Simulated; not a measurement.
**Si3H6O: trial inputs and their diagnosis**

Aim: try 3 inputs for Si3H6O as typed, read how each ends, and find what has to change.

Computed with an electronic-structure code, Gaussian basis. Level: the settings change from run to run.

**1. The molecule**

The geometry comes from an earlier relaxation with PBE0-D4 in a triple-zeta def2 set; it is a stationary point, not always the lowest conformer.

SMILES `O[SiH]1[SiH2][SiH2]1`, 10 atoms, charge 0, spin multiplicity 1.

Atoms are counted from 1 here; the program's logs count them from 0.

Bond lengths: O1–Si2 1.648 Å, O1–H5 0.959 Å, Si2–Si3 2.310 Å, Si2–Si4 2.324 Å, Si2–H6 1.489 Å, Si3–Si4 2.357 Å, Si3–H7 1.485 Å, Si3–H8 1.485 Å, Si4–H9 1.485 Å, Si4–H10 1.486 Å. Angles: Si2–O1–H5 116.8°, O1–Si2–Si3 123.6°, O1–Si2–Si4 126.3°, O1–Si2–H6 113.7°, Si3–Si2–Si4 61.1°, Si3–Si2–H6 111.5°, Si4–Si2–H6 110.4°, Si2–Si3–Si4 59.7°, Si2–Si3–H7 118.5°, Si2–Si3–H8 120.8°, Si4–Si3–H7 110.9°, Si4–Si3–H8 124.7°, H7–Si3–H8 112.6°, Si2–Si4–Si3 59.1°, Si2–Si4–H9 121.4°, Si2–Si4–H10 119.0°, Si3–Si4–H9 124.7°, Si3–Si4–H10 110.7° and more.

Geometry (Å):

```xyz
10
H6OSi3
O    -1.43538    0.50855   -1.85692
Si   -0.99893    0.22447   -0.29349
Si    0.43235   -1.47206    0.34617
Si    1.03077    0.78122    0.69308
H    -1.44597    1.42377   -2.14321
H    -2.11371    0.39456    0.67865
H     1.29669   -2.09642   -0.68729
H     0.05289   -2.42132    1.42295
H     1.09035    1.44573    2.02027
H     2.17404    1.16030   -0.17722
```

**2. Input 1**

in.yaml reads:

```yaml
crystal:
  periodic: [false, false, false]
  atoms:
    - {symbol: O, position_ang: [-1.435380, 0.508550, -1.856921]}
    - {symbol: Si, position_ang: [-0.998930, 0.224473, -0.293486]}
    - {symbol: Si, position_ang: [0.432347, -1.472060, 0.346165]}
    - {symbol: Si, position_ang: [1.030769, 0.781216, 0.693083]}
    - {symbol: H, position_ang: [-1.445970, 1.423772, -2.143205]}
    - {symbol: H, position_ang: [-2.113708, 0.394562, 0.678650]}
    - {symbol: H, position_ang: [1.296688, -2.096423, -0.687286]}
    - {symbol: H, position_ang: [0.052893, -2.421322, 1.422955]}
    - {symbol: H, position_ang: [1.090352, 1.445733, 2.020269]}
    - {symbol: H, position_ang: [2.174039, 1.160299, -0.177223]}
basis:
  gaussian: {orbitals: aug-cc-pVDZ}
hamiltonian: {xc: {name: HF}}
correlation: {method: mp2, frozen_orbitals: {O: 9}}
output: {forces: true}
```

Command:

```bash
dft run in.yaml --threads 2 --pin off --events-out ev --progress --plain --max-ram 4352MiB
```

Standard output:

```text
Functional definition: HF
  name "HF"
  cite "Fock, Z. Phys. 61, 126 (1930) doi:10.1007/BF01340294"
  parent pbe
  exchange = exact_x
  correlation = 0
Error: "frozen_orbitals" has no count for Si
```

Run time: 0.05 s. Hardware: 2 threads of Arm Neoverse V1, shared host.

**Diagnosis.** The program refused the input. Frozen orbitals are typed for one element alone, and the program wants a count for each. Fix: leave frozen_orbitals out, or give every element a count that its core really has.

**3. Input 2**

in.yaml reads:

```yaml
crystal:
  periodic: [false, false, false]
  atoms:
    - {symbol: O, position_ang: [-1.406222, 0.610187, -1.820323]}
    - {symbol: Si, position_ang: [-1.005806, 0.365328, -0.238655]}
    - {symbol: Si, position_ang: [0.447165, -1.606898, 0.157432]}
    - {symbol: Si, position_ang: [1.106652, 0.926969, 0.833985]}
    - {symbol: H, position_ang: [-1.361269, 1.268182, -2.028783]}
    - {symbol: H, position_ang: [-1.931444, 0.207657, 0.561037]}
    - {symbol: H, position_ang: [1.489177, -1.903422, -0.712479]}
    - {symbol: H, position_ang: [0.167822, -2.558410, 1.393602]}
    - {symbol: H, position_ang: [0.992816, 1.486197, 2.065550]}
    - {symbol: H, position_ang: [2.116706, 1.174466, -0.253213]}
basis:
  gaussian: {orbitals: aug-pcseg-2}
total_charge: 1
magnetization: {spin_polarized: true, initial_magnetization: 1}
hamiltonian: {xc: {name: wB97}}
scf: {lower_state_search: off}
relax: {f_tol: 0.001, max_steps: 2}
```

The command is unchanged.

Standard output:

```text
Functional definition: wB97
  name "wB97"
  cite "Chai & Head-Gordon, J. Chem. Phys. 128, 084106 (2008) doi:10.1063/1.2834918"
  cite "Becke, J. Chem. Phys. 107, 8554 (1997) doi:10.1063/1.475007"
  parameter omega = 0.4/bohr
  parameter cx1 = 1.13116
  parameter cx2 = -2.74915
  parameter cx3 = 12.0900
  parameter cx4 = -5.71642
  parameter css1 = -2.55352
  parameter css2 = 11.8926
  parameter css3 = -26.9452
  parameter css4 = 17.0927
  parameter cos1 = 3.99051
  parameter cos2 = -17.0066
  parameter cos3 = 1.07292
  parameter cos4 = 8.88211
  # The coefficients of nought are those of the uniform gas.
  exchange = spin_sum(e_x_unif_sr(omega)*poly(b97_u_x, 1, cx1, cx2, cx3, cx4)) + exact_x_lr(omega)
  correlation = spin_sum(e_c_pw_same_spin*poly(b97_u_same, 1, css1, css2, css3, css4))
      + integral(e_c_pw_opposite_spin*poly(b97_u_opposite, 1, cos1, cos2, cos3, cos4))
these checks for a lower state are left out or cut short: stability, starts, cluster_reference, orbital_swaps, neighbouring_geometries, increment
1563 factors; their error is unknown
895 factors; integrals over basis functions are off by at most 2.5e-6 eV
mean field evaluation 1: about -25754.3488 eV, gradient 5.6e1 eV
mean field evaluation 2: about -25734.4833 eV, gradient 8.2e1 eV
mean field evaluation 4: about -25764.9830 eV, gradient 2.3e0 eV
mean field evaluation 8: about -25765.0449 eV, gradient 1.1e-1 eV
mean field evaluation 16: about -25765.0137 eV, gradient 1.6e-3 eV
mean field -25765.01367118 eV, -946.8467882623 hartree, gradient 9.9e-6 eV, S^2 0.762477; 0 other end points of the search recorded, 0 dependent functions left out
the calculation of the forces begins
reference -25765.01365406 eV, -946.8467876334 hartree; 28, 27 occupied and 306, 307 virtual orbitals, 1563 factors
relax step   1: F+E_penalty+E_count = -25765.01367118 eV  Δ(F+E_penalty+E_count) = +0.000e0 eV  max|allowed force component| = 3.766e1 eV/Å  Δτ_max = 0.0000 Å  (22 SCF iters, accepted)
these checks for a lower state are left out or cut short: stability, starts, cluster_reference, orbital_swaps, neighbouring_geometries, increment
1563 factors; their error is unknown
895 factors; integrals over basis functions are off by at most 4.1e-6 eV
mean field evaluation 32: about -25770.1972 eV, gradient 1.6e-3 eV
mean field -25770.19721355 eV, -947.0372799310 hartree, gradient 3.0e-6 eV, S^2 0.761180; 0 other end points of the search recorded, 0 dependent functions left out
the calculation of the forces begins
reference -25770.19719684 eV, -947.0372793168 hartree; 28, 27 occupied and 306, 307 virtual orbitals, 1563 factors
relax step   2: F+E_penalty+E_count = -25770.19721355 eV  Δ(F+E_penalty+E_count) = -5.184e0 eV  max|allowed force component| = 2.274e0 eV/Å  Δτ_max = 0.1947 Å  (31 SCF iters, accepted)
Error: geometry relaxation did not converge after 2 steps: max|allowed force component| = 2.27e0 eV/Å (threshold 1.0e-3). Raise `relax.max_steps` over both its present limit and 2, loosen `relax.f_tol`, or start from a geometry closer to equilibrium. Where this run's directory can be resumed (`checkpoint.write`), a resume goes on for up to `relax.max_steps` more
```

Wall time 65 s (2 threads of Arm Neoverse V1, shared host); peak memory 1.2 GiB.

What is wrong: The run did not converge. The relaxation is allowed too few steps for its threshold. The start was also shaken off the relaxed geometry, so there is far to go. It also asks for charge 1 and multiplicity 2, another species or state than the molecule above. Its coordinates are also moved off the relaxed structure. To mend it, raise relax.max_steps, and set charge and spin to those of the species named.

**4. Input 3**

in.yaml reads:

```yaml
crystal:
  periodic: [false, false, false]
  atoms:
    - {symbol: O, position_ang: [-1.435380, 0.508550, -1.856921]}
    - {symbol: Si, position_ang: [-0.998930, 0.224473, -0.293486]}
    - {symbol: Si, position_ang: [0.432347, -1.472060, 0.346165]}
    - {symbol: Si, position_ang: [1.030769, 0.781216, 0.693083]}
    - {symbol: H, position_ang: [-1.445970, 1.423772, -2.143205]}
    - {symbol: H, position_ang: [-2.113708, 0.394562, 0.678650]}
    - {symbol: H, position_ang: [1.296688, -2.096423, -0.687286]}
    - {symbol: H, position_ang: [0.052893, -2.421322, 1.422955]}
    - {symbol: H, position_ang: [1.090352, 1.445733, 2.020269]}
    - {symbol: H, position_ang: [2.174039, 1.160299, -0.177223]}
basis:
  gaussian: {orbitals: ANO-RCC-VTZP, point_charges: [{charge: 0.50, position_ang: [6.720, -0.479, -0.393]}]}
total_charge: -1
magnetization: {spin_polarized: true, initial_magnetization: 1}
hamiltonian: {xc: {name: r2SCAN0}}
accuracy: high
smearing: {width: 0.1}
```

Launched as before.

Standard output:

```text
Error: YAML parse error: error: line 20 column 1: unknown field `smearing`, expected one of crystal, accuracy, basis, kpoints, hamiltonian, magnetization, projection, total_charge, correlation, batch, efield, external_charges, scf, relax, neb, saddle, md, ramp, phonons, dielectric, real_time, elastic, magnetic_configurations, gw, evaluate, workflow, output, checkpoint, execution
  --> <input>:20:1
   |
18 | hamiltonian: {xc: {name: r2SCAN0}}
19 | accuracy: high
20 | smearing: {width: 0.1}
   | ^ unknown field `smearing`, expected one of crystal, accuracy, basis, kpoints, hamiltonian, magnetization, projection, total_charge, correlation, batch, efield, external_charges, scf, relax, neb, saddle, md, ramp, phonons, dielectric, real_time, elastic, magnetic_configurations, gw, evaluate, workflow, output, checkpoint, execution
```

Run time: 0.05 s. Hardware: 2 threads of Arm Neoverse V1, shared host.

**Diagnosis.** Refused before any calculation. The input holds a key that doesn't belong there. It also asks for charge -1 and multiplicity 2, another species or state than the molecule above. Cure: remove the key, or spell it as the input reference has it, and remove the point charge, and set charge and spin to those of the species named.

**5. How the tries ended**

```tsv
input	level	ended	cause	time
1	MP2/aug-cc-pVDZ	refused	frozen orbitals are typed for one element alone, and the program wants a count for each	0.05 s
2	wB97/aug-pcseg-2	not converged	the relaxation is allowed too few steps for its threshold	65 s
3	r2SCAN0/ANO-RCC-VTZP	refused	the input holds a key that doesn't belong there	0.05 s
```

In words: 2 refused, 1 not converged. A refusal costs next to no computing time.
